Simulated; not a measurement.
# The cobalt atom (quartet): density functionals in def2-TZVPP

Aim: run the cobalt atom (quartet) with a set of functionals in one basis and compare levels, spin and time.

Computed with an electronic-structure code, Gaussian basis. Level: def2-TZVPP, all electrons in the functionals, frozen cores in the correlation of double hybrids and RPA.

The runs, in order: SPW92, PBE, BLYP, revPBE, r2SCAN, B97M-V, PBE0, B3LYP, r2SCANh, r2SCAN0, BHLYP, CAM-B3LYP, wB97X-V, wB97M-V, HSE06, B2PLYP, PBE-QIDH, RPA-PBE.

## Step 1: The atom

A free atom, in its lowest state of this spin that the program finds.

1 atom, charge 0, spin multiplicity 4.

No dispersion term is added; B97M-V, wB97X-V, wB97M-V hold VV10 nonlocal correlation. B3LYP takes the VWN-RPA correlation. HSE06 is the plane-wave form.

## Step 2: SPW92 (unrestricted)

Contents of in.yaml:

```yaml
crystal:
  periodic: [false, false, false]
  atoms:
    - {symbol: Co, position_ang: [0.000000, 0.000000, 0.000000]}
basis:
  gaussian: {orbitals: def2-TZVPP}
magnetization: {spin_polarized: true, initial_magnetization: 3}
hamiltonian: {xc: {name: SPW92}}
```

The run is started by

```
> dft run in.yaml --threads 1 --pin off --events-out ev --progress --plain --max-ram 2393MiB
```

Output:

```text
Functional definition: SPW92
  name "SPW92"
  cite "Dirac, Proc. Camb. Phil. Soc. 26, 376 (1930) doi:10.1017/S0305004100016108"
  cite "Slater, Phys. Rev. 81, 385 (1951) doi:10.1103/PhysRev.81.385"
  cite "Perdew & Wang, Phys. Rev. B 45, 13244 (1992) doi:10.1103/PhysRevB.45.13244"
  exchange = slater_x
  correlation = pw_c
486 factors; their error is unknown
mean field evaluation 1: about -37548.9581 eV, gradient 5.6e1 eV
mean field evaluation 2: about -37223.1017 eV, gradient 2.7e2 eV
mean field evaluation 4: about -37554.4089 eV, gradient 2.0e1 eV
mean field evaluation 8: about -37552.8363 eV, gradient 3.1e1 eV
mean field evaluation 16: about -37555.6434 eV, gradient 2.4e-2 eV
mean field evaluation 32: about -37555.6473 eV, gradient 4.9e-5 eV
mean field evaluation 64: about -37555.5100 eV, gradient 4.8e-6 eV
mean field evaluation 96: about -37555.6434 eV, gradient 2.2e-6 eV
mean field evaluation 128: about -37555.6459 eV, gradient 1.8e-2 eV
mean field evaluation 160: about -37555.6460 eV, gradient 7.7e-2 eV
mean field evaluation 192: about -37555.6461 eV, gradient 1.8e-3 eV
mean field evaluation 224: about -37555.6463 eV, gradient 2.1e-3 eV
mean field evaluation 256: about -37555.6473 eV, gradient 2.5e-6 eV
mean field -37555.64733583 eV, -1380.1445834597 hartree, gradient 2.5e-6 eV, S^2 3.751888; 12 other end points of the search recorded, 0 dependent functions left out
reference -37555.64736087 eV, -1380.1445843798 hartree; 15, 12 occupied and 49, 52 virtual orbitals, 486 factors
Total energy: -37555.64736087 eV, -1380.1445843798 hartree
```

Run time: 3.5 s. Hardware: 1 thread of AMD EPYC 9R45, shared host.

From the report: ⟨S²⟩ of the determinant 3.752 (pure quartet: 3.75).

## Step 3: PBE (unrestricted)

in.yaml: that of step 2 with these lines changed.

```diff
@@ -7,2 +7,3 @@
 magnetization: {spin_polarized: true, initial_magnetization: 3}
-hamiltonian: {xc: {name: SPW92}}
+hamiltonian: {xc: {name: PBE}}
+output: {orbitals: {seedname: orbitals}}
```

Same command.

Output, shortened:

```text
Functional definition: PBE
  name "PBE"
  cite "Perdew, Burke & Ernzerhof, Phys. Rev. Lett. 77, 3865 (1996) doi:10.1103/PhysRevLett.77.3865"
  parent pbe
[...]
486 factors; their error is unknown
[...]
mean field -37619.34118997 eV, -1382.4852894262 hartree, gradient 8.9e-7 eV, S^2 3.751183; 13 other end points of the search recorded, 0 dependent functions left out
reference -37619.34121868 eV, -1382.4852904813 hartree; 15, 12 occupied and 49, 52 virtual orbitals, 486 factors
Total energy: -37619.34121868 eV, -1382.4852904813 hartree
```

Run time: 8.5 s. Hardware: 1 thread of AMD EPYC 9R45, shared host.

From the report: ⟨S²⟩ of the determinant 3.751 (pure quartet: 3.75).

## Step 4: BLYP (unrestricted)

in.yaml: that of step 3 with these lines changed.

```diff
@@ -7,3 +7,2 @@
 magnetization: {spin_polarized: true, initial_magnetization: 3}
-hamiltonian: {xc: {name: PBE}}
-output: {orbitals: {seedname: orbitals}}
+hamiltonian: {xc: {name: BLYP}}
```

Same command.

Output, shortened:

```text
Functional definition: BLYP
  name "BLYP"
  cite "Becke, Phys. Rev. A 38, 3098 (1988) doi:10.1103/PhysRevA.38.3098"
  cite "Lee, Yang & Parr, Phys. Rev. B 37, 785 (1988) doi:10.1103/PhysRevB.37.785"
[...]
486 factors; their error is unknown
[...]
mean field -37628.13264429 eV, -1382.8083694132 hartree, gradient 5.8e-6 eV, S^2 3.752483; 16 other end points of the search recorded, 0 dependent functions left out
reference -37628.13284427 eV, -1382.8083767624 hartree; 15, 12 occupied and 49, 52 virtual orbitals, 486 factors
Total energy: -37628.13284427 eV, -1382.8083767624 hartree
```

Run time: 11 s. Hardware: 1 thread of AMD EPYC 9R45, shared host.

From the report: ⟨S²⟩ of the determinant 3.752 (pure quartet: 3.75).

## Step 5: revPBE (unrestricted)

in.yaml: that of step 4 with these lines changed.

```diff
@@ -7,2 +7,2 @@
 magnetization: {spin_polarized: true, initial_magnetization: 3}
-hamiltonian: {xc: {name: BLYP}}
+hamiltonian: {xc: {name: revPBE}}
```

Launched as before.

Output, shortened:

```text
Functional definition: revPBE
  name "revPBE"
  cite "Zhang & Yang, Phys. Rev. Lett. 80, 890 (1998) doi:10.1103/PhysRevLett.80.890"
  cite "Perdew, Burke & Ernzerhof, Phys. Rev. Lett. 77, 3865 (1996) doi:10.1103/PhysRevLett.77.3865"
[...]
486 factors; their error is unknown
[...]
mean field -37623.30014831 eV, -1382.6307784618 hartree, gradient 7.4e-6 eV, S^2 3.751788; 24 other end points of the search recorded, 0 dependent functions left out
reference -37623.30018369 eV, -1382.6307797617 hartree; 15, 12 occupied and 49, 52 virtual orbitals, 486 factors
Total energy: -37623.30018369 eV, -1382.6307797617 hartree
```

Wall time 14 s (1 thread of AMD EPYC 9R45, shared host).

From the report: ⟨S²⟩ of the determinant 3.752 (pure quartet: 3.75).

## Step 6: r2SCAN (unrestricted)

in.yaml: that of step 5 with these lines changed.

```diff
@@ -7,2 +7,2 @@
 magnetization: {spin_polarized: true, initial_magnetization: 3}
-hamiltonian: {xc: {name: revPBE}}
+hamiltonian: {xc: {name: r2SCAN}}
```

Launched as before.

Output, shortened:

```text
Functional definition: r2SCAN
  name "r2SCAN"
  cite "Furness, Kaplan, Ning, Perdew & Sun, J. Phys. Chem. Lett. 11, 8208 (2020) doi:10.1021/acs.jpclett.0c02405"
  cite "Furness, Kaplan, Ning, Perdew & Sun, J. Phys. Chem. Lett. 11, 9248 (2020) doi:10.1021/acs.jpclett.0c03077"
  parent r2scan
[...]
486 factors; their error is unknown
[...]
mean field -37625.32666750 eV, -1382.7052516682 hartree, gradient 3.5e-6 eV, S^2 3.751087; 24 other end points of the search recorded, 0 dependent functions left out
reference -37625.32668324 eV, -1382.7052522465 hartree; 15, 12 occupied and 49, 52 virtual orbitals, 486 factors
Total energy: -37625.32668324 eV, -1382.7052522465 hartree
```

Run time: 30 s. Hardware: 1 thread of AMD EPYC 9R45, shared host.

From the report: ⟨S²⟩ of the determinant 3.751 (pure quartet: 3.75).

## Step 7: B97M-V (unrestricted)

in.yaml: that of step 6 with these lines changed.

```diff
@@ -7,2 +7,2 @@
 magnetization: {spin_polarized: true, initial_magnetization: 3}
-hamiltonian: {xc: {name: r2SCAN}}
+hamiltonian: {xc: {name: B97M-V}}
```

Same command.

Output, shortened:

```text
Functional definition: B97M-V
  name "B97M-V"
  cite "Mardirossian & Head-Gordon, J. Chem. Phys. 142, 074111 (2015) doi:10.1063/1.4907719"
  cite "Becke, J. Chem. Phys. 107, 8554 (1997) doi:10.1063/1.475007"
  cite "Vydrov & Van Voorhis, J. Chem. Phys. 133, 244103 (2010) doi:10.1063/1.3521275"
  # Of w^i u^j: cxij and so on, Table III.
[...]
  gx(w, u) = cx00 + cx01*u + cx02*u^2 + (cx10 + cx11*u)*w
  gss(w, u) = css00 + css02*u^2 + css10*w + (css32*w^3 + css42*w^4)*u^2
  gos(w, u) = cos00 + cos01*u + cos03*u^3 + cos10*w + cos32*w^3*u^2
[...]
      + integral(e_c_pw_mod_opposite_spin*gos(b97_w_opposite, b97_u_opposite)) + vv10(b, c)
486 factors; their error is unknown
[...]
mean field -37617.72506492 eV, -1382.4258979260 hartree, gradient 2.2e-6 eV, S^2 3.751850; 32 other end points of the search recorded, 0 dependent functions left out
reference -37617.72510425 eV, -1382.4258993714 hartree; 15, 12 occupied and 49, 52 virtual orbitals, 486 factors
Total energy: -37617.72510425 eV, -1382.4258993714 hartree
```

Run time: 51 s. Hardware: 1 thread of AMD EPYC 9R45, shared host.

From the report: ⟨S²⟩ of the determinant 3.752 (pure quartet: 3.75).

## Step 8: PBE0 (unrestricted)

in.yaml: that of step 7 with these lines changed.

```diff
@@ -7,2 +7,3 @@
 magnetization: {spin_polarized: true, initial_magnetization: 3}
-hamiltonian: {xc: {name: B97M-V}}
+hamiltonian: {xc: {name: PBE0}}
+output: {orbitals: {seedname: orbitals}}
```

The command is unchanged.

Output:

```text
Functional definition: PBE0
  name "PBE0"
  cite "Adamo & Barone, J. Chem. Phys. 110, 6158 (1999) doi:10.1063/1.478522"
  cite "Perdew, Burke & Ernzerhof, Phys. Rev. Lett. 77, 3865 (1996) doi:10.1103/PhysRevLett.77.3865"
  parent pbe
  parameter a = 0.25
  parameter kappa = 0.804
  parameter beta = 0.06672455060314922
  exchange = (1 - a)*pbe_x(kappa = kappa, mu = beta*pi^2/3) + a*exact_x
  correlation = pbe_c(beta = beta)
571 factors; their error is unknown
mean field evaluation 1: about -37614.1118 eV, gradient 5.1e1 eV
mean field evaluation 2: about -37430.5976 eV, gradient 2.4e2 eV
mean field evaluation 4: about -37619.0819 eV, gradient 6.8e0 eV
mean field evaluation 8: about -37619.3534 eV, gradient 7.3e-1 eV
mean field evaluation 16: about -37619.5190 eV, gradient 1.9e-3 eV
mean field evaluation 32: about -37619.4284 eV, gradient 6.4e0 eV
mean field -37619.51898954 eV, -1382.4918234400 hartree, gradient 9.7e-6 eV, S^2 3.750661; 4 other end points of the search recorded, 0 dependent functions left out
reference -37619.51901369 eV, -1382.4918243272 hartree; 15, 12 occupied and 49, 52 virtual orbitals, 571 factors
Total energy: -37619.51901369 eV, -1382.4918243272 hartree
```

Run time: 1.5 s. Hardware: 1 thread of AMD EPYC 9R45, shared host.

From the report: ⟨S²⟩ of the determinant 3.751 (pure quartet: 3.75).

## Step 9: B3LYP (unrestricted)

in.yaml: that of step 8 with these lines changed.

```diff
@@ -7,3 +7,2 @@
 magnetization: {spin_polarized: true, initial_magnetization: 3}
-hamiltonian: {xc: {name: PBE0}}
-output: {orbitals: {seedname: orbitals}}
+hamiltonian: {xc: {name: B3LYP}}
```

The command is unchanged.

Output, shortened:

```text
Functional definition: B3LYP
  name "B3LYP"
  cite "Stephens, Devlin, Chabalowski & Frisch, J. Phys. Chem. 98, 11623 (1994) doi:10.1021/j100096a001"
  cite "Becke, Phys. Rev. A 38, 3098 (1988) doi:10.1103/PhysRevA.38.3098"
  cite "Lee, Yang & Parr, Phys. Rev. B 37, 785 (1988) doi:10.1103/PhysRevB.37.785"
  cite "Vosko, Wilk & Nusair, Can. J. Phys. 58, 1200 (1980) doi:10.1139/p80-159"
[...]
556 factors; their error is unknown
[...]
mean field -37627.02085037 eV, -1382.7675117405 hartree, gradient 2.9e-6 eV, S^2 3.751475; 6 other end points of the search recorded, 0 dependent functions left out
reference -37627.02100466 eV, -1382.7675174103 hartree; 15, 12 occupied and 49, 52 virtual orbitals, 556 factors
Total energy: -37627.02100466 eV, -1382.7675174103 hartree
```

Run time: 2.5 s. Hardware: 1 thread of AMD EPYC 9R45, shared host.

From the report: ⟨S²⟩ of the determinant 3.751 (pure quartet: 3.75).

## Step 10: r2SCANh (unrestricted)

in.yaml: that of step 9 with these lines changed.

```diff
@@ -7,2 +7,2 @@
 magnetization: {spin_polarized: true, initial_magnetization: 3}
-hamiltonian: {xc: {name: B3LYP}}
+hamiltonian: {xc: {name: r2SCANh}}
```

Same command.

Output, shortened:

```text
Functional definition: r2SCANh
  name "r2SCANh"
  cite "Bursch, Neugebauer, Ehlert & Grimme, J. Chem. Phys. 156, 134105 (2022) doi:10.1063/5.0086040"
  cite "Furness, Kaplan, Ning, Perdew & Sun, J. Phys. Chem. Lett. 11, 8208 (2020) doi:10.1021/acs.jpclett.0c02405"
  cite "Furness, Kaplan, Ning, Perdew & Sun, J. Phys. Chem. Lett. 11, 9248 (2020) doi:10.1021/acs.jpclett.0c03077"
  parent r2scan
[...]
489 factors; their error is unknown
[...]
mean field -37624.87566884 eV, -1382.6886777731 hartree, gradient 3.2e-6 eV, S^2 3.750874; 20 other end points of the search recorded, 0 dependent functions left out
reference -37624.87568156 eV, -1382.6886782407 hartree; 15, 12 occupied and 49, 52 virtual orbitals, 489 factors
Total energy: -37624.87568156 eV, -1382.6886782407 hartree
```

It took 15 s on 1 thread of AMD EPYC 9R45, shared host.

From the report: ⟨S²⟩ of the determinant 3.751 (pure quartet: 3.75).

## Step 11: r2SCAN0 (unrestricted)

in.yaml: that of step 10 with these lines changed.

```diff
@@ -7,2 +7,2 @@
 magnetization: {spin_polarized: true, initial_magnetization: 3}
-hamiltonian: {xc: {name: r2SCANh}}
+hamiltonian: {xc: {name: r2SCAN0}}
```

Same command.

Output, shortened:

```text
Functional definition: r2SCAN0
  name "r2SCAN0"
  cite "Bursch, Neugebauer, Ehlert & Grimme, J. Chem. Phys. 156, 134105 (2022) doi:10.1063/5.0086040"
  cite "Furness, Kaplan, Ning, Perdew & Sun, J. Phys. Chem. Lett. 11, 8208 (2020) doi:10.1021/acs.jpclett.0c02405"
  cite "Furness, Kaplan, Ning, Perdew & Sun, J. Phys. Chem. Lett. 11, 9248 (2020) doi:10.1021/acs.jpclett.0c03077"
  parent r2scan
[...]
571 factors; their error is unknown
[...]
mean field -37624.23245542 eV, -1382.6650401161 hartree, gradient 9.6e-6 eV, S^2 3.750869; 4 other end points of the search recorded, 0 dependent functions left out
reference -37624.23246611 eV, -1382.6650405087 hartree; 15, 12 occupied and 49, 52 virtual orbitals, 571 factors
Total energy: -37624.23246611 eV, -1382.6650405087 hartree
```

Run time: 2.4 s. Hardware: 1 thread of AMD EPYC 9R45, shared host.

From the report: ⟨S²⟩ of the determinant 3.751 (pure quartet: 3.75).

(Part 1 of 2 ends here.)
